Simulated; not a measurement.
**TiZn: superlattices**

Aim: for TiZn, find the formation energy and gap of short-period superlattices.

Method: DFT PBE, scalar-relativistic, plane waves, PAW.

2 further runs of the same task are left out: 1 that didn't finish, 1 set aside as unsound or not needed.

**1. The starting structure**

Symmetry: Pm-3m, No. 221, cubic system. The conventional cell has a = 3.145 Å, b = 3.145 Å, c = 3.145 Å, α = 90.00°, β = 90.00°, γ = 90.00°. Around Ti (site symmetry m-3m) lie 8 Zn at 2.72 Å. Zn (site symmetry m-3m) is surrounded by 8 Ti at 2.72 Å.

As a file:

```
CELL_PARAMETERS angstrom
3.14539 0.00000 0.00000
0.00000 3.14539 0.00000
0.00000 0.00000 3.14539
ATOMIC_POSITIONS crystal
Ti 0.50000 0.50000 0.50000
Zn 0.00000 0.00000 0.00000
```

It goes back to an entry of the Materials Project, which need not be the stable form.

This cell was relaxed beforehand with the same method: volume 15.56 Å³/atom, gap on the mesh none (metal).

**2. Next: the 4/2 superlattice along [001]**

m/n counts planes of the exchanged element. Cell and atoms relax; the formation energy counts from both relaxed end members (-2909.5438 eV an atom, and -4972.1943 eV an atom for ZnCu).

The cell holds 4 Ti, 6 Zn, 2 Cu: a = 3.085 Å, b = 3.085 Å, c = 18.508 Å, α = 90.00°, β = 90.00°, γ = 90.00°.

**3. Relaxing it**

input.yaml reads:

```yaml
crystal:
  lattice:
    - [3.0847105561, 0.0, 0.0]
    - [0.0, 3.0847105561, 0.0]
    - [0.0, 0.0, 18.5082633364]
  atoms:
    - { symbol: Ti, position: [0.5, 0.5, 0.0833333333] }
    - { symbol: Zn, position: [0.0, 0.0, 0.0] }
    - { symbol: Ti, position: [0.5, 0.5, 0.25] }
    - { symbol: Zn, position: [0.0, 0.0, 0.1666666667] }
    - { symbol: Ti, position: [0.5, 0.5, 0.4166666667] }
    - { symbol: Zn, position: [0.0, 0.0, 0.3333333333] }
    - { symbol: Ti, position: [0.5, 0.5, 0.5833333333] }
    - { symbol: Zn, position: [0.0, 0.0, 0.5] }
    - { symbol: Cu, position: [0.5, 0.5, 0.75] }
    - { symbol: Zn, position: [0.0, 0.0, 0.6666666667] }
    - { symbol: Cu, position: [0.5, 0.5, 0.9166666667] }
    - { symbol: Zn, position: [0.0, 0.0, 0.8333333333] }
basis:
  ecutwfc: 420
kpoints:
  mp_grid: { grid: [12, 12, 2] }
hamiltonian:
  xc: pbe
scf:
  occupations: { method: gaussian, width: 0.1 }
output:
  forces: true
  stress: true
  eigenvalues: true
  populations: true
relax:
  adjacent_minimum: "off"
  f_tol: 0.01
  max_steps: 45
  cell: { stress_tol: 0.05 }
```

Command:

```console
> dft run input.yaml --threads 2 --pin off --max-ram 5120MiB --backend cpu --events-out ev --progress --plain --runs-dir out
```

Standard output, shortened:

```text
Warning: RAYON_NUM_THREADS=2 ignored (pool sized by the plan → 2); use --threads N
[...]
Pseudopotentials: kind: paw
Pseudopotential: Ti, paw, valence charge 12, recommended cutoff 420 eV (normal), Ti.paw
Pseudopotential: Zn, paw, valence charge 12, recommended cutoff 420 eV (normal), Zn.paw
Pseudopotential: Cu, paw, valence charge 19, recommended cutoff 420 eV (normal), Cu.paw
Functional definition: PBE
[...]
Crystal: 12 atoms, lattice volume = 176.114 Å³
Basis set: ecut = 420 eV, 3461 PW (Γ), exchange–correlation on 48×48×250 points (8 copies of the dense FFT grid, shifted against one another)
Bands: 95, of which v1, the nominal top of the filled ones, is band 79 counted from 1 (78 counted from 0)
Symmetry: 16 space group operations
Space group: P4/mmm (ITA 123), of the structure as read, at distance tolerance 5.6e-5 Å
k-points: 56 of 288
[...]
SCF iter   1: F=—  HF=-43164.534401 eV  |F-HF|=—  |Δ(HF+E_count)|=         —  Δρ=5.31e-3  dr2=6.83e-2  ethr=1.77e-3  ⟨swp⟩=5.8  Hψ=18030  notcnv=0
[...]
relax step   1: F+E_penalty+E_count = -43164.53071324 eV  Δ(F+E_penalty+E_count) = +0.000e0 eV  max|allowed force component| = 9.562e-1 eV/Å  Δτ_max = 0.0000 Å  P = +1.786 GPa  Ω = 176.114 Å³  (10 SCF iters, dr2 threshold 1.00e-7 eV, accepted)
[...]
relax step   4: F+E_penalty+E_count = -43164.93891585 eV  Δ(F+E_penalty+E_count) = -2.318e-2 eV  max|allowed force component| = 2.274e-2 eV/Å  Δτ_max = 0.0499 Å  P = -0.013 GPa  Ω = 176.887 Å³  energy of the carried Pulay correction = -3.739e-4 eV  (9 SCF iters, dr2 threshold 1.20e-6 eV, accepted)
[...]
relax step   5: F+E_penalty+E_count = -43164.93996777 eV  Δ(F+E_penalty+E_count) = -1.052e-3 eV  max|allowed force component| = 5.791e-3 eV/Å  Δτ_max = 0.0035 Å  P = +0.001 GPa  Ω = 176.866 Å³  energy of the carried Pulay correction = -3.640e-4 eV  (8 SCF iters, dr2 threshold 7.08e-8 eV, accepted)
[...]
```

**4. The log goes on: superlattice of 4 and 2 planes along [0 0 1]**

The log, continued:

```text
Basis set: ecut = 420 eV, 3487 PW (Γ), exchange–correlation on 48×48×250 points (8 copies of the dense FFT grid, shifted against one another)
iter 1 solved again at ethr=1.38e-6 eV; its pass at ethr=3.10e-3 eV (dr2=2.18e-3 eV) is discarded
SCF iter   1: F=—  HF=-43164.940310 eV  |F-HF|=—  |Δ(HF+E_count)|=         —  Δρ=4.11e-4  dr2=2.16e-3  ethr=1.38e-6  ⟨swp⟩=2.1  Hψ=21743  notcnv=0
preconditioner: auto → Kerker (q_TF=auto, 2.677 Å⁻¹)  [metal: Δε(μ)=0.005 eV  Ē_g=6.912 eV  σ=0.100 eV  W_gap=0.03  n_scr=58 (ndim 8)  ℏωp=29.3 eV  f_vac=0.000  D(μ)=7.29/eV (n_scr^D=60)]
SCF iter   2: F=—  HF=-43164.940265 eV  |F-HF|=—  |Δ(HF+E_count)|=   4.46e-5  Δρ=2.21e-4  dr2=9.06e-4  ethr=1.37e-6  ⟨swp⟩=1.0  Hψ=5320  notcnv=0
SCF iter   3: F=—  HF=-43164.940236 eV  |F-HF|=—  |Δ(HF+E_count)|=   2.94e-5  Δρ=2.15e-4  dr2=1.94e-4  ethr=5.73e-7  ⟨swp⟩=1.2  Hψ=5338  notcnv=0
SCF iter   4: F=—  HF=-43164.940219 eV  |F-HF|=—  |Δ(HF+E_count)|=   1.67e-5  Δρ=5.43e-5  dr2=1.82e-5  ethr=1.23e-7  ⟨swp⟩=2.0  Hψ=7298  notcnv=0
SCF iter   5: F=—  HF=-43164.940156 eV  |F-HF|=—  |Δ(HF+E_count)|=   6.29e-5  Δρ=1.69e-5  dr2=1.76e-6  ethr=1.15e-8  ⟨swp⟩=2.2  Hψ=7376  notcnv=0
SCF iter   6: F=—  HF=-43164.940124 eV  |F-HF|=—  |Δ(HF+E_count)|=   3.20e-5  Δρ=1.71e-5  dr2=5.97e-7  ethr=1.11e-9  ⟨swp⟩=2.0  Hψ=8292  notcnv=0
SCF iter   7: F=—  HF=-43164.940124 eV  |F-HF|=—  |Δ(HF+E_count)|=   1.01e-7  Δρ=3.98e-6  dr2=1.65e-7  ethr=3.78e-10  ⟨swp⟩=2.0  Hψ=7944  notcnv=0
SCF iter   8: F=-43164.940124 eV  HF=-43164.940124 eV  |F-HF|=4.85e-9  |Δ(HF+E_count)|=   4.67e-9  Δρ=1.23e-6  dr2=5.94e-9  ethr=4.88e-12  ⟨swp⟩=3.3  Hψ=20122  notcnv=0
SCF 6 converged in 8 iterations: F = -43164.940124 eV  dr2 = 5.94e-9
relax step   6: F+E_penalty+E_count = -43164.94012423 eV  Δ(F+E_penalty+E_count) = -1.565e-4 eV  max|allowed force component| = 2.375e-3 eV/Å  Δτ_max = 0.0023 Å  P = +0.000 GPa  Ω = 176.865 Å³  energy of the carried Pulay correction = -3.632e-4 eV  (8 SCF iters, dr2 threshold 7.71e-9 eV, accepted)
Initial wavefunctions: pseudopotential atomic-orbital guess (no wavefunctions were taken with the density)
iter 1 solved again at ethr=1.47e-7 eV; its pass at ethr=3.10e-3 eV (dr2=2.32e-4 eV) is discarded
SCF iter   1: F=—  HF=-43164.940308 eV  |F-HF|=—  |Δ(HF+E_count)|=         —  Δρ=1.98e-4  dr2=1.47e-6  ethr=1.47e-7  ⟨swp⟩=3.1  Hψ=31858  notcnv=0
preconditioner: auto → Kerker (q_TF=auto, 2.677 Å⁻¹)  [metal: Δε(μ)=0.005 eV  Ē_g=6.909 eV  σ=0.100 eV  W_gap=0.03  n_scr=58 (ndim 8)  ℏωp=29.3 eV  f_vac=0.000  D(μ)=7.31/eV (n_scr^D=60)]
SCF iter   2: F=—  HF=-43164.940360 eV  |F-HF|=—  |Δ(HF+E_count)|=   5.15e-5  Δρ=1.01e-4  dr2=4.52e-7  ethr=9.30e-10  ⟨swp⟩=2.1  Hψ=8399  notcnv=0
SCF iter   3: F=—  HF=-43164.940408 eV  |F-HF|=—  |Δ(HF+E_count)|=   4.83e-5  Δρ=8.96e-6  dr2=3.53e-8  ethr=2.86e-10  ⟨swp⟩=2.0  Hψ=7343  notcnv=0
SCF iter   4: F=—  HF=-43164.940408 eV  |F-HF|=—  |Δ(HF+E_count)|=   1.66e-7  Δρ=9.89e-7  dr2=2.39e-9  ethr=2.24e-11  ⟨swp⟩=2.0  Hψ=8495  notcnv=0
SCF iter   5: F=—  HF=-43164.940408 eV  |F-HF|=—  |Δ(HF+E_count)|=   1.17e-9  Δρ=3.33e-7  dr2=2.68e-10  ethr=1.51e-12  ⟨swp⟩=2.0  Hψ=7521  notcnv=0
SCF iter   6: F=-43164.940408 eV  HF=-43164.940408 eV  |F-HF|=7.28e-12  |Δ(HF+E_count)|=  9.46e-11  Δρ=2.29e-7  dr2=7.59e-11  ethr=1.00e-12  ⟨swp⟩=4.7  Hψ=19530  notcnv=0
SCF 7 converged in 6 iterations: F = -43164.940408 eV  dr2 = 7.59e-11
relax step   7: F+E_penalty+E_count = -43164.94040801 eV  Δ(F+E_penalty+E_count) = -2.838e-4 eV  max|allowed force component| = 2.372e-3 eV/Å  Δτ_max = 0.0000 Å  P = +0.000 GPa  Ω = 176.865 Å³  stress off target by 1.64e-2 GPa  SCF on the basis re-selected at this cell (its energy is not comparable with the rows above)  (6 SCF iters)
basis re-selected at this cell: Δ(F+E_penalty+E_count) = -2.838e-4 eV, ΔP = -0.000 GPa vs the last step (what re-selecting the basis moved, of the pressure what is left beyond the Pulay correction that the steps carried, after the strain that the cell walked since its last selection, with what the two solves' SCF thresholds leave and, on support functions, any second-order correction that the steps lacked; it is no measure of the basis error at this ecutwfc). This SCF's stress stands 1.64e-2 GPa from its target on what of the cell is left free (relax.cell.stress_tol is 5.00e-2 GPa) and its largest allowed force component is 2.37e-3 eV/Å (relax.f_tol is 1.00e-2 eV/Å): within both
SCF converged after 6 iterations
Free energy (F): -43164.940408 eV
Harris-Foulkes:  -43164.940408 eV  (|F-HF|=7.28e-12)
Internal energy: -43164.903859 eV  (E = F + TS)
E sigma→0 (E₀):  -43164.922133 eV
Entropy (-TS):   -0.036549 eV (-3.046 meV/atom)
Fermi energy:    13.167231 eV
--- Per-component energies (eV) ---
  E_band       = -1049.915280
  E_kinetic    = 2476.299727
  E_local      = -27978.491882  (includes V_loc(G=0)·N_el)
  E_nonlocal   = 4463.900576
  E_hartree    = 12472.545611
  E_xc         = -1400.194916
  E_vxc        = -1041.025293  (∫ρ·V_xc dr)
  E_paw        = -18452.231737  (= ΣΔE_a)
  E_vpaw       = -3915.688801  (= ΣTr[D̂ρ^β])
  E_aug_tail   = -0.000970  (compensation charges beyond the density's cutoff)
  E_ewald      = -14746.730270
  E_smearing   = -0.036549  (= −TS)
  E_closure    = 0.000000  (closes the sum)
  Σ components = -43164.940408   (vs F -43164.940408, Δ=0.00e0)
--- Forces (eV/Å), atoms counted from 1 ---
  atom   1  Ti     0.00000000     0.00000000    -0.00237234
  atom   2  Zn     0.00000000     0.00000000     0.00101564
  atom   3  Ti     0.00000000     0.00000000    -0.00152744
  atom   4  Zn     0.00000000     0.00000000     0.00039431
  atom   5  Ti     0.00000000     0.00000000     0.00152744
  atom   6  Zn    -0.00000000     0.00000000     0.00000000
  atom   7  Ti     0.00000000     0.00000000     0.00237234
  atom   8  Zn     0.00000000     0.00000000    -0.00039431
  atom   9  Cu     0.00000000     0.00000000     0.00016021
  atom  10  Zn     0.00000000     0.00000000    -0.00101564
  atom  11  Cu     0.00000000     0.00000000    -0.00016021
  atom  12  Zn    -0.00000000    -0.00000000     0.00000000
  max |Σ_I F_I| component: 6.02e-28 eV/Å
--- Stress (GPa, compression-positive) ---
       -0.007745       0.000000       0.000000
        0.000000      -0.007745       0.000000
        0.000000       0.000000       0.016356
  P = ⅓ Tr σ = 0.0003 GPa (0.003 kbar)
--- Band table (eV; the first three rows and the last of 56) ---
  k-point 0: bands = ["-99.8381", "-99.8375", "-57.2219", "-57.2125", "-57.2036", "-57.2036", "-57.2028", "-57.2028", "-43.8223", "-43.8166", "-43.7975", "-43.7974", "-20.1940", "-20.1677", "-20.1322", "-20.0890", "-19.9564", "-19.9564", "-19.9513", "-19.9513", "-19.9107", "-19.9107", "-19.9107", "-19.9107", "3.4652", "4.6457", "4.8580", "5.4378", "5.5061", "5.6233", "5.6258", "5.7217", "5.7622", "5.7994", "5.8012", "5.8227", "5.8586", "5.8660", "5.8795", "5.8795", "5.8960", "6.0112", "6.1052", "6.1052", "6.1609", "6.1609", "6.1894", "6.1894", "6.1964", "6.2081", "6.2146", "6.2146", "6.2277", "6.2307", "6.2307", "6.2967", "6.3216", "6.3287", "6.5939", "8.3812", "8.4145", "9.6006", "9.6662", "9.6955", "9.9527", "9.9527", "10.0220", "10.2927", "10.2927", "10.3338", "10.3728", "11.1112", "11.5438", "12.4517", "12.5666", "12.5951", "12.6341", "12.6367", "13.5290", "13.9878", "13.9878", "14.2993", "14.2993", "14.6572", "14.6572", "15.0510", "15.0510", "15.4138", "15.4277", "15.4909", "15.4910", "15.7309", "15.9307", "16.7321", "17.2938"]
  k-point 1: bands = ["-99.8381", "-99.8375", "-57.2219", "-57.2125", "-57.2036", "-57.2036", "-57.2028", "-57.2028", "-43.8223", "-43.8166", "-43.7975", "-43.7974", "-20.1940", "-20.1677", "-20.1322", "-20.0890", "-19.9564", "-19.9564", "-19.9513", "-19.9513", "-19.9107", "-19.9107", "-19.9107", "-19.9107", "3.4664", "4.5648", "5.0772", "5.3195", "5.4983", "5.5061", "5.7173", "5.7207", "5.7662", "5.7675", "5.7969", "5.8607", "5.8608", "5.8795", "5.8795", "5.8953", "5.8990", "6.0015", "6.0112", "6.1051", "6.1051", "6.1612", "6.1612", "6.1887", "6.1887", "6.1964", "6.2081", "6.2153", "6.2153", "6.2304", "6.2304", "6.2967", "6.3217", "6.3287", "7.1110", "7.5340", "9.1797", "9.5632", "9.6662", "9.6955", "9.9294", "9.9527", "9.9527", "10.2927", "10.2927", "10.3338", "10.3728", "10.6939", "12.0056", "12.3283", "12.5666", "12.5951", "12.6342", "12.6366", "13.5199", "13.9906", "13.9906", "14.2892", "14.2892", "14.6714", "14.6714", "15.0435", "15.0435", "15.4138", "15.4277", "15.4909", "15.4910", "15.7854", "16.0950", "16.1595", "17.7897"]
  k-point 2: bands = ["-99.8380", "-99.8375", "-57.2219", "-57.2125", "-57.2039", "-57.2035", "-57.2032", "-57.2028", "-43.8209", "-43.8152", "-43.7961", "-43.7960", "-20.1920", "-20.1659", "-20.1306", "-20.0876", "-19.9713", "-19.9658", "-19.9552", "-19.9500", "-19.9253", "-19.9253", "-19.9095", "-19.9095", "3.5773", "4.7488", "4.9747", "5.4567", "5.5251", "5.6573", "5.6697", "5.7338", "5.7810", "5.7966", "5.8181", "5.8403", "5.8648", "5.8743", "5.8803", "5.8893", "5.9265", "5.9975", "6.0770", "6.1047", "6.1346", "6.1439", "6.1593", "6.1838", "6.1873", "6.1905", "6.1920", "6.2146", "6.2200", "6.2336", "6.2879", "6.3102", "6.3137", "6.3417", "6.6988", "8.3989", "8.5576", "9.6020", "9.6885", "9.7019", "9.9520", "9.9727", "10.0552", "10.2743", "10.2777", "10.3428", "10.3478", "11.2011", "11.5781", "12.4745", "12.5788", "12.6276", "12.6762", "12.6924", "13.5040", "13.8948", "14.0373", "14.2392", "14.3320", "14.4126", "14.6709", "14.8183", "15.0463", "15.3113", "15.3440", "15.3968", "15.4020", "15.7905", "15.9828", "16.9722", "17.5581"]
  k-point 55: bands = ["-99.8376", "-99.8370", "-57.2210", "-57.2118", "-57.2085", "-57.2085", "-57.2077", "-57.2077", "-43.7807", "-43.7755", "-43.7565", "-43.7565", "-20.1448", "-20.1448", "-20.1402", "-20.1374", "-20.1374", "-20.1179", "-20.0967", "-20.0967", "-20.0966", "-20.0966", "-20.0861", "-20.0465", "5.3375", "5.5512", "5.5638", "5.5638", "5.6262", "5.6801", "5.7561", "5.8391", "5.8542", "5.8542", "5.8899", "5.9225", "5.9553", "5.9553", "5.9684", "5.9684", "5.9891", "5.9891", "6.0034", "6.0034", "6.1008", "6.1574", "6.2562", "6.4007", "6.4226", "6.4326", "6.4331", "6.5308", "6.5422", "6.5426", "8.4512", "8.7872", "9.1278", "9.1278", "9.7154", "9.7154", "9.7276", "9.8443", "10.0141", "10.3804", "10.4397", "10.5923", "10.6110", "10.6667", "11.0087", "11.0087", "11.0500", "11.0500", "11.7310", "11.7310", "11.9941", "11.9941", "12.8932", "12.8932", "13.2681", "13.6995", "14.1031", "14.1031", "14.3210", "14.3395", "14.7327", "14.9100", "15.4668", "15.4668", "15.4804", "15.6549", "15.6549", "16.0081", "16.1397", "16.1399", "16.1598"]
--- Relaxed structure (6 steps of the walk, 6 accepted, 1 SCFs on fresh bases) ---
  F+E_penalty+E_count = -43164.94040801 eV   max|allowed force component| = 2.372e-3 eV/Å   (the final SCF, on the basis selected at the relaxed cell)
  cell:  # Å, volume = 176.8647 Å³
    - [3.0791839114651287, -1.3579713701934718e-34, 0.0]
    - [-1.3579713701934718e-34, 3.0791839114651287, 0.0]
    - [0.0, 0.0, 18.653913889229987]
  atoms:
    - { symbol: Ti, position: [0.5, 0.5, 0.06983012978346922] }
    - { symbol: Zn, position: [6.503615133148117e-37, -1.219427837465272e-36, -0.01847760975073231] }
    - { symbol: Ti, position: [0.5, 0.5, 0.24642865560349028] }
    - { symbol: Zn, position: [3.967205231220351e-35, 2.6827412424235982e-36, 0.15965635211095744] }
    - { symbol: Ti, position: [0.5, 0.5, 0.4202380110631763] }
    - { symbol: Zn, position: [3.576988323231464e-36, 7.316567024791634e-37, 0.33333333333333326] }
    - { symbol: Ti, position: [0.5, 0.5, 0.5968365368831973] }
    - { symbol: Zn, position: [2.79655450725369e-35, 2.6827412424235982e-36, 0.5070103145557092] }
    - { symbol: Cu, position: [0.5, 0.5, 0.7583270058948135] }
    - { symbol: Zn, position: [6.503615133148117e-37, -1.219427837465272e-36, 0.685144276417399] }
    - { symbol: Cu, position: [0.5, 0.5, 0.9083396607718528] }
    - { symbol: Zn, position: [-2.6664822045907276e-35, -1.219427837465272e-36, 0.8333333333333333] }
--- Löwdin populations: 12 sites ---
  site symbol       q [e]
     0     Ti     12.2669
     1     Zn     11.1669
     2     Ti     12.2565
     3     Zn     11.0979
     4     Ti     12.2565
     5     Zn     11.0907
     6     Ti     12.2669
     7     Zn     11.0979
     8     Cu     19.0326
     9     Zn     11.1669
    10     Cu     19.0326
    11     Zn     11.2458
  spilling = 0.025455 (of n_electrons = 158.000000)
```

Run time: 5 min. Hardware: 2 threads of Intel Xeon Platinum 8259CL at 2.50GHz (Skylake/Cascade Lake), shared host; peak memory 1.1 GiB.

Step by step:

```csv
step,energy from step 1 (eV/cell),largest force component (eV/Å),pressure (GPa),volume (Å³)
1,0.0000,0.9562,1.79,176.11
2,-0.3317,0.3932,-0.98,178.88
3,-0.3850,0.2023,1.11,175.25
4,-0.4082,0.0227,-0.01,176.89
5,-0.4093,0.0058,0.00,176.87
6,-0.4094,0.0024,0.00,176.86
7,-0.4097,0.0024,0.00,176.86
```

Step 1 is the start. Step 7 repeats the geometry before on a plane-wave basis chosen anew for that cell, so the energy can jump there without any move; the table keeps such jumps.

| input's cell | before | after | change |
| --- | --- | --- | --- |
| a (Å) | 3.085 | 3.079 | -0.2 % |
| b (Å) | 3.085 | 3.079 | -0.2 % |
| c (Å) | 18.508 | 18.654 | +0.8 % |
| volume (Å³/atom) | 14.68 | 14.74 | +0.4 % |

The largest move, 0.34 Å, apart from the change of the cell, is shared by several atoms, Zn10 among them.

By site:

```csv
atom,Löwdin electrons
Ti1,12.27
Zn2,11.17
Ti3,12.26
Zn4,11.10
Ti5,12.26
Zn6,11.09
Ti7,12.27
Zn8,11.10
Cu9,19.03
Zn10,11.17
Cu11,19.03
Zn12,11.25
```

The Löwdin counts miss 4.02 of the 158 electrons, which the atomic orbitals do not span, so they are no charges.

Read-outs of the relaxation:

* formation energy (meV/atom): 17.1
* volume (Å³/atom): 14.74
* gap on the mesh (eV): 0

**5. The 1/5 superlattice along [110]**

m/n counts planes of the exchanged element. Cell and atoms relax; the formation energy counts from both relaxed end members (-2909.5438 eV an atom, and -4972.1943 eV an atom for ZnCu).

The cell holds 1 Ti, 5 Cu, 6 Zn: a = 2.994 Å, b = 4.234 Å, c = 12.701 Å, α = 90.00°, β = 90.00°, γ = 90.00°.

(Continued in part 2 of 2.)
